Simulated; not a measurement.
# HfB2: what changed settings do

The task: vary one input for HfB2 at random, run each variation, and where one fails, undo its changes one group at a time.

Computed with an electronic-structure code (DFT PBE, scalar-relativistic, plane waves, PAW for the reference; the trials change it, as their inputs show, unless a step's input says otherwise).

9 further runs of the same task are left out: 5 that didn't finish, 4 set aside as unsound or not needed.

### 1 Starting point

The structure is hexagonal, space group P6/mmm (No. 191). Conventional cell: a = 3.133 Å, b = 3.133 Å, c = 3.479 Å, α = 90.00°, β = 90.00°, γ = 120.00°. Around Hf (site symmetry 6/mmm) lie 12 B at 2.51 Å. Around B (site symmetry -6m2) lie 3 B at 1.81 Å and 6 Hf at 2.51 Å.

As a file:

```xyz
3
Lattice="3.1327 0.0000 0.0000 -1.5663 2.7130 0.0000 0.0000 0.0000 3.4792" Properties=species:S:1:pos:R:3 pbc="T T T"
Hf    0.0000    0.0000    0.0000
B     0.0000    1.8087    1.7396
B     1.5663    0.9043    1.7396
```

The structure comes from the Materials Project (structure only); it is used as listed.

### 2 The reference input

Input file input.yaml:

```yaml
crystal:
  lattice:
    - [3.1326790839, 0.0, 0.0]
    - [-1.5663395419, 2.7129796685, 0.0]
    - [0.0, 0.0, 3.47921399]
  atoms:
    - { symbol: Hf, position: [0.0, 0.0, 0.0] }
    - { symbol: B, position: [0.33333333, 0.66666667, 0.5] }
    - { symbol: B, position: [0.66666667, 0.33333333, 0.5] }
basis:
  ecutwfc: 420
kpoints:
  mp_grid: { grid: [6, 6, 4] }
hamiltonian:
  xc: pbe
scf:
  occupations: { method: gaussian, width: 0.1 }
output:
  forces: true
  stress: true
  eigenvalues: true
```

Its results, from an earlier run: -5345.3875 eV/atom at zero smearing, pressure 2.87 GPa, largest force 0.000 eV/Å, no gap on the mesh, in 6 SCF cycles and 2.3 s.

The inputs are trials, many of them unsound on purpose. Their numbers show the effect of the settings and aren't properties of the material. Energies are extrapolated to zero smearing. Many trials also carry a cap on SCF cycles, which stays when other changes are undone.

### 3 Trial 1

Input file input.yaml:

```yaml
crystal:
  lattice:
    - [3.173903273, 0.0, 0.0]
    - [-1.5869516365, 2.7486808636, 0.0]
    - [0.0, 0.0, 3.5249983719]
  atoms:
    - { symbol: Hf, position: [0.0, 0.0, 0.0] }
    - { symbol: B, position: [0.3333333333, 0.6666666667, 0.5] }
    - { symbol: B, position: [0.6666666667, 0.3333333333, 0.5] }
basis:
  ecutwfc: 420
kpoints:
  mp_grid: { grid: [6, 6, 4] }
hamiltonian:
  xc: pbe
scf:
  occupations: { method: gaussian, width: 0.1 }
  mixing: { algorithm: msr1, preconditioner: none }
  max_iter: 30
  convergence: { dr2_threshold: "1e-6 eV" }
output:
  forces: true
  stress: true
  eigenvalues: true
```

The run is started by

```
> dft run input.yaml --threads 1 --pin off --max-ram 1331MiB --backend cpu --events-out ev --progress --plain --runs-dir out
```

Standard output, shortened:

```text
Warning: scf.convergence.dr2_threshold = 1e-6 eV is looser than this run's default, which is 1e-7 eV or tighter. The error in the forces grows as the threshold's square root, so leave the key out unless less accurate forces are enough
Warning: output.stress: scf.convergence.dr2_threshold = 1e-6 eV is looser than the 3e-10 eV advised for a printed stress (1e-10 eV for each atom of the cell: 3). What an SCF threshold leaves in a stress goes as its square root, and in the free energy as the threshold itself, and one [...]
Warning: RAYON_NUM_THREADS=1 ignored (pool sized by the plan → 1); use --threads N
[...]
Pseudopotentials: kind: paw
Pseudopotential: Hf, paw, valence charge 26, recommended cutoff 420 eV (normal), Hf.paw
Pseudopotential: B, paw, valence charge 3, recommended cutoff 420 eV (normal), B.paw
Functional definition: PBE
[...]
Crystal: 3 atoms, lattice volume = 30.752 Å³
Basis set: ecut = 420 eV, 575 PW (Γ), exchange–correlation on 48×48×48 points (8 copies of the dense FFT grid, shifted against one another)
Bands: 20, of which v1, the nominal top of the filled ones, is band 16 counted from 1 (15 counted from 0)
Symmetry: 24 space group operations
Space group: P6/mmm (ITA 191), of the structure as read, at distance tolerance 3.1e-5 Å
k-points: 21 of 144
[...]
SCF iter   1: F=—  HF=-16036.150630 eV  |F-HF|=—  |Δ(HF+E_count)|=         —  Δρ=2.95e-3  dr2=4.25e-3  ethr=1.77e-3  ⟨swp⟩=4.0  Hψ=1622  notcnv=0
[...]
SCF iter   6: F=-16036.149434 eV  HF=-16036.149434 eV  |F-HF|=4.66e-9  |Δ(HF+E_count)|=   1.32e-7  Δρ=7.46e-6  dr2=5.79e-9  ethr=1.28e-9  ⟨swp⟩=2.7  Hψ=1633  notcnv=0
[...]
SCF converged after 6 iterations
Free energy (F): -16036.149434 eV
[...]
E sigma→0 (E₀):  -16036.147561 eV
Entropy (-TS):   -0.003745 eV (-1.248 meV/atom)
Fermi energy:    19.483081 eV
[...]
--- Forces (eV/Å), atoms counted from 1 ---
  atom   1  Hf     0.00000000    -0.00000000     0.00000000
  atom   2  B      0.00000000    -0.00000000     0.00000000
  atom   3  B     -0.00000000     0.00000000     0.00000000
[...]
--- Stress (GPa, compression-positive) ---
       -5.827309       0.000000       0.000000
       -0.000000      -5.827309       0.000000
        0.000000       0.000000      -8.162641
  P = ⅓ Tr σ = -6.6058 GPa (-66.058 kbar)
--- Band table (eV; the first three rows and the last of 21) ---
  k-point 0: bands = ["-42.0956", "-10.9538", "-10.4846", "-10.4846", "6.2506", "7.9178", "7.9484", "7.9484", "7.9537", "7.9560", "7.9560", "8.0523", "16.8763", "16.9838", "16.9838", "17.0340", "23.6469", "23.6469", "24.2536", "24.2536"]
[...]
```

It took 2.1 s on 1 thread of an x86-64 CPU, shared host; peak memory 0.3 GiB.

The run converges in 6 SCF iterations on 21 irreducible k-points: energy 4.96 meV per atom above the reference, pressure -6.61 GPa, no gap on the mesh. It warns that the SCF threshold is loose for the forces; that the typed SCF threshold is loose for the stress.

### 4 Trial 2

Input file input.yaml:

```yaml
crystal:
  lattice:
    - [3.1326790839, 0.0, 0.0]
    - [-1.5663395419, 2.7129796685, 0.0]
    - [0.0, 0.0, 3.47921399]
  atoms:
    - { symbol: Hf, position: [0.0, 0.0, 0.0] }
    - { symbol: B, position: [0.3333333333, 0.6666666667, 0.5] }
    - { symbol: B, position: [0.6666666667, 0.3333333333, 0.5] }
basis:
  ecutwfc: 420
kpoints:
  mp_grid: { grid: [6, 6, 4] }
hamiltonian:
  xc: pbe
  hubbard:
    sites: [{ species: Hf, l: d, u: 4.4, j: 0.52 }]
    projectors: ortho-atomic
scf:
  occupations: { method: gaussian, width: 0.1 }
  convergence: { dr2_threshold: "1e-2 eV" }
  max_iter: 63
output:
  forces: true
  stress: true
  eigenvalues: true
relax:
  adjacent_minimum: "off"
  f_tol: 0
```

The run is started by

```
> dft run input.yaml --threads 1 --pin off --max-ram 1331MiB --backend cpu --events-out ev --progress --plain --runs-dir out
```

Standard output:

```text
Error: invalid value for `relax.f_tol`: must be finite and > 0; got 0 eV/Å
```

Wall time 0.03 s (1 thread, shared host); peak memory 0.05 GiB.

The program refuses the input.

### 5 Trial 2, with the task set back

Edit input.yaml of step 4 so:

```diff
@@ -26,4 +26 @@
   eigenvalues: true
-relax:
-  adjacent_minimum: "off"
-  f_tol: 0
```

The run is started by

```
> dft run input.yaml --threads 1 --pin off --max-ram 1331MiB --backend cpu --events-out ev --progress --plain --runs-dir out
```

Standard output, shortened:

```text
Warning: scf.convergence.dr2_threshold = 1e-2 eV is looser than this run's default, which is 1e-7 eV or tighter. The error in the forces grows as the threshold's square root, so leave the key out unless less accurate forces are enough
Warning: output.stress: scf.convergence.dr2_threshold = 1e-2 eV is looser than the 3e-10 eV advised for a printed stress (1e-10 eV for each atom of the cell: 3). What an SCF threshold leaves in a stress goes as its square root, and in the free energy as the threshold itself, and one [...]
Warning: RAYON_NUM_THREADS=1 ignored (pool sized by the plan → 1); use --threads N
[...]
Pseudopotentials: kind: paw
Pseudopotential: Hf, paw, valence charge 26, recommended cutoff 420 eV (normal), Hf.paw
Pseudopotential: B, paw, valence charge 3, recommended cutoff 420 eV (normal), B.paw
Functional definition: PBE
[...]
Crystal: 3 atoms, lattice volume = 29.569 Å³
Basis set: ecut = 420 eV, 563 PW (Γ), exchange–correlation on 48×48×48 points (8 copies of the dense FFT grid, shifted against one another)
Bands: 20, of which v1, the nominal top of the filled ones, is band 16 counted from 1 (15 counted from 0)
[...]
SCF iter   5: F=-16032.101348 eV  HF=-16032.101383 eV  |F-HF|=3.46e-5  |Δ(HF+E_count)|=   2.07e-4  Δρ=5.15e-4  dr2=9.06e-5  ethr=1.26e-5  ⟨swp⟩=9.5  Hψ=2858  notcnv=0
[...]
SCF converged after 5 iterations
Free energy (F): -16032.101348 eV
[...]
E sigma→0 (E₀):  -16032.099475 eV
Entropy (-TS):   -0.003746 eV (-1.249 meV/atom)
Fermi energy:    20.726487 eV
[...]
--- DFT+U+J on-site energies (Liechtenstein; fll double counting; per corrected site; eV) ---
  site 0 (l=d): U=4.4000  J=0.5200  Tr N=2.9311  E_int=16.110717  E_dc=12.097392  E_U=4.013325
--- Forces (eV/Å), atoms counted from 1 ---
  atom   1  Hf    -0.00000000     0.00000000     0.00000000
  atom   2  B      0.00000000     0.00000000    -0.00000000
  atom   3  B      0.00000000    -0.00000000     0.00000000
[...]
--- Stress (GPa, compression-positive) ---
        7.152436      -0.000000      -0.000000
       -0.000000       7.152436      -0.000000
       -0.000000      -0.000000       6.208604
  P = ⅓ Tr σ = 6.8378 GPa (68.378 kbar)
--- Band table (eV; the first three rows and the last of 21) ---
  k-point 0: bands = ["-41.4824", "-10.3415", "-9.8346", "-9.8346", "6.9650", "8.5574", "8.5914", "8.5914", "8.5937", "8.5989", "8.5989", "8.7035", "17.9556", "18.0691", "18.0691", "18.1683", "25.3076", "25.3076", "25.6905", "25.6905"]
[...]
Occupation matrices written to <dir>
```

It took 2.7 s on 1 thread of an x86-64 CPU, shared host; peak memory 0.3 GiB.

The run converges in 5 SCF iterations on 21 irreducible k-points: pressure 6.84 GPa, no gap on the mesh. It warns that the count of filled bands differs between k-points; that the SCF threshold is loose for the forces; that the typed SCF threshold is loose for the stress. Under a U the state reached may not be the lowest.

### 6 Trial 3

Input file input.yaml:

```yaml
crystal:
  lattice:
    - [3.1326790839, 0.0, 0.0]
    - [-1.5663395419, 2.7129796685, 0.0]
    - [0.0, 0.0, 3.47921399]
  atoms:
    - { symbol: Hf, position: [0.0, 0.0, 0.0] }
    - { symbol: B, position: [0.3333333333, 0.6666666667, 0.5] }
    - { symbol: B, position: [0.6666666667, 0.3333333333, 0.5] }
basis:
  ecutwfc: 420
  ecutrho_ratio: 2
kpoints:
  mp_grid: { grid: [6, 6, 4] }
hamiltonian:
  xc: pw92
  pseudopotentials: { kind: nc, frozen_core: stored }
scf:
  occupations: { method: gaussian, width: 0.1 }
  mixing: { beta: 0.88, preconditioner: local_kerker }
  initial_density: { chi_scale: 0, normalization: atom }
  max_iter: 60
output:
  forces: true
  stress: true
  eigenvalues: true
```

The run is started by

```
> dft run input.yaml --threads 1 --pin off --max-ram 1331MiB --backend cpu --events-out ev --progress --plain --runs-dir out
```

Standard output:

```text
Error: inconsistent input (hamiltonian.pseudopotentials.frozen_core, hamiltonian.pseudopotentials.kind): the key says how the frozen core of a PAW file is taken — remove the key, or set kind: paw or paw_fr
```

It took 0.03 s on 1 thread, shared host; peak memory 0.05 GiB.

The program refuses the input.

### 7 Trial 3, with the potentials set back

Edit input.yaml of step 6 so:

```diff
@@ -16,3 +16,2 @@
   xc: pw92
-  pseudopotentials: { kind: nc, frozen_core: stored }
 scf:
```

The run is started by

```
> dft run input.yaml --threads 1 --pin off --max-ram 1331MiB --backend cpu --events-out ev --progress --plain --runs-dir out
```

Standard output, shortened:

```text
Warning: basis.ecutrho_ratio = 2 (ecutrho = 840 eV) is below the records' recommended 1680 eV
settings of this run that can trade accuracy for cost: basis.ecutrho_ratio < 4. Do not mix this run's numbers with those of runs without the same settings; the input reference describes each key
Warning: RAYON_NUM_THREADS=1 ignored (pool sized by the plan → 1); use --threads N
[...]
Pseudopotentials: kind: paw
Pseudopotential: Hf, paw, valence charge 26, recommended cutoff 420 eV (normal), Hf.paw
Pseudopotential: B, paw, valence charge 3, recommended cutoff 420 eV (normal), B.paw
Functional definition: SPW92
[...]
Crystal: 3 atoms, lattice volume = 29.569 Å³
Basis set: ecut = 420 eV, 563 PW (Γ)
Bands: 20, of which v1, the nominal top of the filled ones, is band 16 counted from 1 (15 counted from 0)
Symmetry: 24 space group operations
Space group: P6/mmm (ITA 191), of the structure as read, at distance tolerance 3.1e-5 Å
k-points: 21 of 144
[...]
SCF converged after 8 iterations
Free energy (F): -15779.618557 eV
[...]
E sigma→0 (E₀):  -15779.616685 eV
Entropy (-TS):   -0.003745 eV (-1.248 meV/atom)
Fermi energy:    19.949680 eV
[...]
--- Forces (eV/Å), atoms counted from 1 ---
  atom   1  Hf     0.00000000    -0.00000000    -0.00000000
  atom   2  B      0.00000000     0.00000000    -0.00000000
  atom   3  B      0.00000000    -0.00000000     0.00000000
[...]
--- Stress (GPa, compression-positive) ---
       -7.334197       0.000000      -0.000000
       -0.000000      -7.334197      -0.000000
       -0.000000      -0.000000     -11.568154
  P = ⅓ Tr σ = -8.7455 GPa (-87.455 kbar)
--- Band table (eV; the first three rows and the last of 21) ---
  k-point 0: bands = ["-41.4649", "-10.3625", "-9.8365", "-9.8365", "6.6742", "8.5063", "8.5402", "8.5403", "8.5403", "8.5466", "8.5466", "8.6515", "17.2510", "17.3931", "17.3931", "17.5977", "24.2177", "24.2177", "24.8653", "24.8653"]
[...]
settings of this run that can trade accuracy for cost: basis.ecutrho_ratio < 4. Do not mix this run's numbers with those of runs without the same settings; the input reference describes each key
```

Wall time 3.5 s (1 thread of an x86-64 CPU, shared host); peak memory 0.28 GiB.

The run converges in 8 SCF iterations on 21 irreducible k-points: pressure -8.75 GPa, no gap on the mesh. It warns that the density cutoff lies under the recommended one.

### 8 Trial 4

Input file input.yaml:

```yaml
crystal:
  lattice:
    - [3.3924788418, 0.0, 0.0]
    - [-1.6962394209, 2.9379728588, 0.0]
    - [0.0, 0.0, 3.7677526268]
  atoms:
    - { symbol: Hf, position: [0.0, 0.0, 0.0] }
    - { symbol: B, position: [0.3333333333, 0.6666666667, 0.5] }
    - { symbol: B, position: [0.6666666667, 0.3333333333, 0.5] }
basis:
  ecutwfc: 420
kpoints:
  mp_grid: { grid: [1, 4, 1] }
hamiltonian:
  xc: pbe
  hubbard: { sites: [{ species: Hf, l: d, u: 7.7, j: 0.81 }] }
scf:
  occupations: { method: tetrahedron }
  lower_state_search: "off"
  mixing: { preconditioner: kerker }
  eigensolver: { kind: davidson }
  max_iter: 57
output:
  forces: true
  stress: true
  eigenvalues: true
```

The run is started by

```
> dft run input.yaml --threads 1 --pin off --max-ram 1331MiB --backend cpu --events-out ev --progress --plain --runs-dir out
```

Standard output, shortened:

```text
Warning: output.forces, output.stress, relax.cell or npt_langevin: where a Kohn–Sham band that disperses or a degenerate level is filled in part under the method tetrahedron, the forces or the stress that this run publishes need not agree with its energy (scf.occupations.method in the [...]
Warning: crystal.symmetry: narrowed to the stabiliser of the k-point mesh — unitary ops 24 → 8; excluded 16 operations that carry a point of the 1×4×1 mesh (shift [0, 0, 0]) off the mesh (the run samples exactly the mesh kpoints.mp_grid names, as under crystal.symmetry.detect: false, and [...]
Warning: RAYON_NUM_THREADS=1 ignored (pool sized by the plan → 1); use --threads N
Hf: projections on atomic orbitals take those of the free atom [Kr 4d10] 4f14 5s2 5p6 5d2 6s2, of charge +0.00 (hamiltonian.pseudopotentials.projection_atoms); the dataset's partial waves leave at most 4.9e-5 of an orbital's norm unspanned inside its sphere
B: projections on atomic orbitals take those of the free atom [He] 2s2 2p1, of charge +0.00 (hamiltonian.pseudopotentials.projection_atoms); the dataset's partial waves leave at most 3.0e-9 of an orbital's norm unspanned inside its sphere
[...]
SCF converged after 10 iterations
Stability not checked: this state was not tested for a lower state beside it, because cold or Methfessel-Paxton smearing, or corrected tetrahedra, fill the levels in a way that the test cannot read (fill_not_monotonic; see scf.lower_state_search)
Free energy (F): -16027.579789 eV
[...]
E sigma→0 (E₀):  -16027.579789 eV
Fermi energy:    14.510334 eV
[...]
--- DFT+U+J on-site energies (Liechtenstein; fll double counting; per corrected site; eV) ---
  site 0 (l=d): U=7.7000  J=0.8100  Tr N=2.8630  E_int=24.096393  E_dc=20.034238  E_U=4.062156
--- Forces (eV/Å), atoms counted from 1 ---
  atom   1  Hf    -0.00000000     0.00000000     0.00000000
  atom   2  B     -0.00000000    -3.69955694     0.00000000
  atom   3  B      0.00000000     3.69955694    -0.00000000
[...]
--- Stress (GPa, compression-positive) ---
      -42.276742      -0.000000      -0.000000
       -0.000000     -38.638019       0.000000
        0.000000       0.000000     -14.090151
  P = ⅓ Tr σ = -31.6683 GPa (-316.683 kbar)
--- Band table (eV) ---
  k-point 0: bands = ["-46.5418", "-15.3997", "-15.0055", "-14.8099", "3.3101", "3.3567", "3.3836", "3.4094", "3.5104", "3.6497", "3.6568", "3.8201", "12.2222", "13.3934", "14.0262", "14.5103", "19.4321", "19.7907", "20.4875", "20.5495"]
[...]
Occupation matrices written to <dir>
```

It took 3.4 s on 1 thread of an x86-64 CPU, shared host; peak memory 0.28 GiB.

The run converges in 10 SCF iterations on 3 irreducible k-points: pressure -31.67 GPa, largest force 3.700 eV/Å, gap between the k-points 3.31 eV. It warns that the mesh lowers the symmetry; that forces and stress under tetrahedra may miss the energy's slope. Under a U the state reached may not be the lowest.

### 9 Trial 5

Input file input.yaml:

```yaml
crystal:
  lattice:
    - [3.1326790839, 0.0, 0.0]
    - [-1.5663395419, 2.7129796685, 0.0]
    - [0.0, 0.0, 3.47921399]
  atoms:
    - { symbol: Hf, position: [0.0, 0.0, 0.0] }
    - { symbol: B, position: [0.3333333333, 0.6666666667, 0.5] }
    - { symbol: B, position: [0.6666666667, 0.3333333333, 0.5] }
basis:
  ecutwfc: 420
kpoints:
  mp_grid: { kspacing: 0.92 }
hamiltonian:
  xc: pw92
scf:
  occupations: { method: gaussian, width: 0.1 }
  n_extra_bands: 0
  mixing: { algorithm: msr1 }
  initial_density: { chi_scale: 0, normalization: atom }
  eigensolver: { real_solve: false }
  max_iter: 65
output:
  forces: true
  stress: true
  eigenvalues: true
```

The run is started by

```
> dft run input.yaml --threads 1 --pin off --max-ram 1331MiB --backend cpu --events-out ev --progress --plain --runs-dir out
```

Standard output:

```text
Error: inconsistent input (scf.n_extra_bands, scf.occupations.method): n_bands = 16 leaves no empty band above the 16 bands per channel that the deck's 32 electrons occupy, and the occupations search for the Fermi level (a smearing at a finite width, or tetrahedra): a level found among occupied bands alone can fill a metal as an insulator; raise scf.n_extra_bands until at least 17 bands are solved (omitted, it auto-derives to 20) (see scf.n_extra_bands in the input reference)
```

It took 0.41 s on 1 thread, shared host; peak memory 0.09 GiB.

The program refuses the input.

### 10 Trial 5, with the band count set back

Edit input.yaml of step 9 so:

```diff
@@ -17,3 +17,2 @@
   occupations: { method: gaussian, width: 0.1 }
-  n_extra_bands: 0
   mixing: { algorithm: msr1 }
```

The run is started by

```
> dft run input.yaml --threads 1 --pin off --max-ram 1331MiB --backend cpu --events-out ev --progress --plain --runs-dir out
```

Standard output, shortened:

```text
[...]
SCF converged after 8 iterations
Free energy (F): -15779.711174 eV
[...]
E sigma→0 (E₀):  -15779.708040 eV
Entropy (-TS):   -0.006269 eV (-2.090 meV/atom)
Fermi energy:    20.632285 eV
[...]
--- Forces (eV/Å), atoms counted from 1 ---
  atom   1  Hf     0.00000000    -0.00000000    -0.00000000
  atom   2  B     -0.00000000     0.00000000    -0.00000000
  atom   3  B      0.00000000    -0.00000000     0.00000000
[...]
--- Stress (GPa, compression-positive) ---
       -7.183262       0.000000       0.000000
        0.000000      -7.183262       0.000000
        0.000000       0.000000     -14.613950
  P = ⅓ Tr σ = -9.6602 GPa (-96.602 kbar)
--- Band table (eV; the first three rows and the last of 6) ---
  k-point 0: bands = ["-41.6150", "-10.4170", "-10.0220", "-10.0220", "6.7864", "8.3546", "8.3783", "8.3997", "8.3997", "8.4075", "8.4075", "8.4661", "17.1521", "17.4613", "17.4613", "17.6672", "24.1638", "24.1638", "24.8135", "24.8135"]
[...]
```

Run time: 1.8 s. Hardware: 1 thread of an x86-64 CPU, shared host; peak memory 0.27 GiB.

The run converges in 8 SCF iterations on 6 irreducible k-points: pressure -9.66 GPa, no gap on the mesh.

(Part 1 of 2 ends here.)
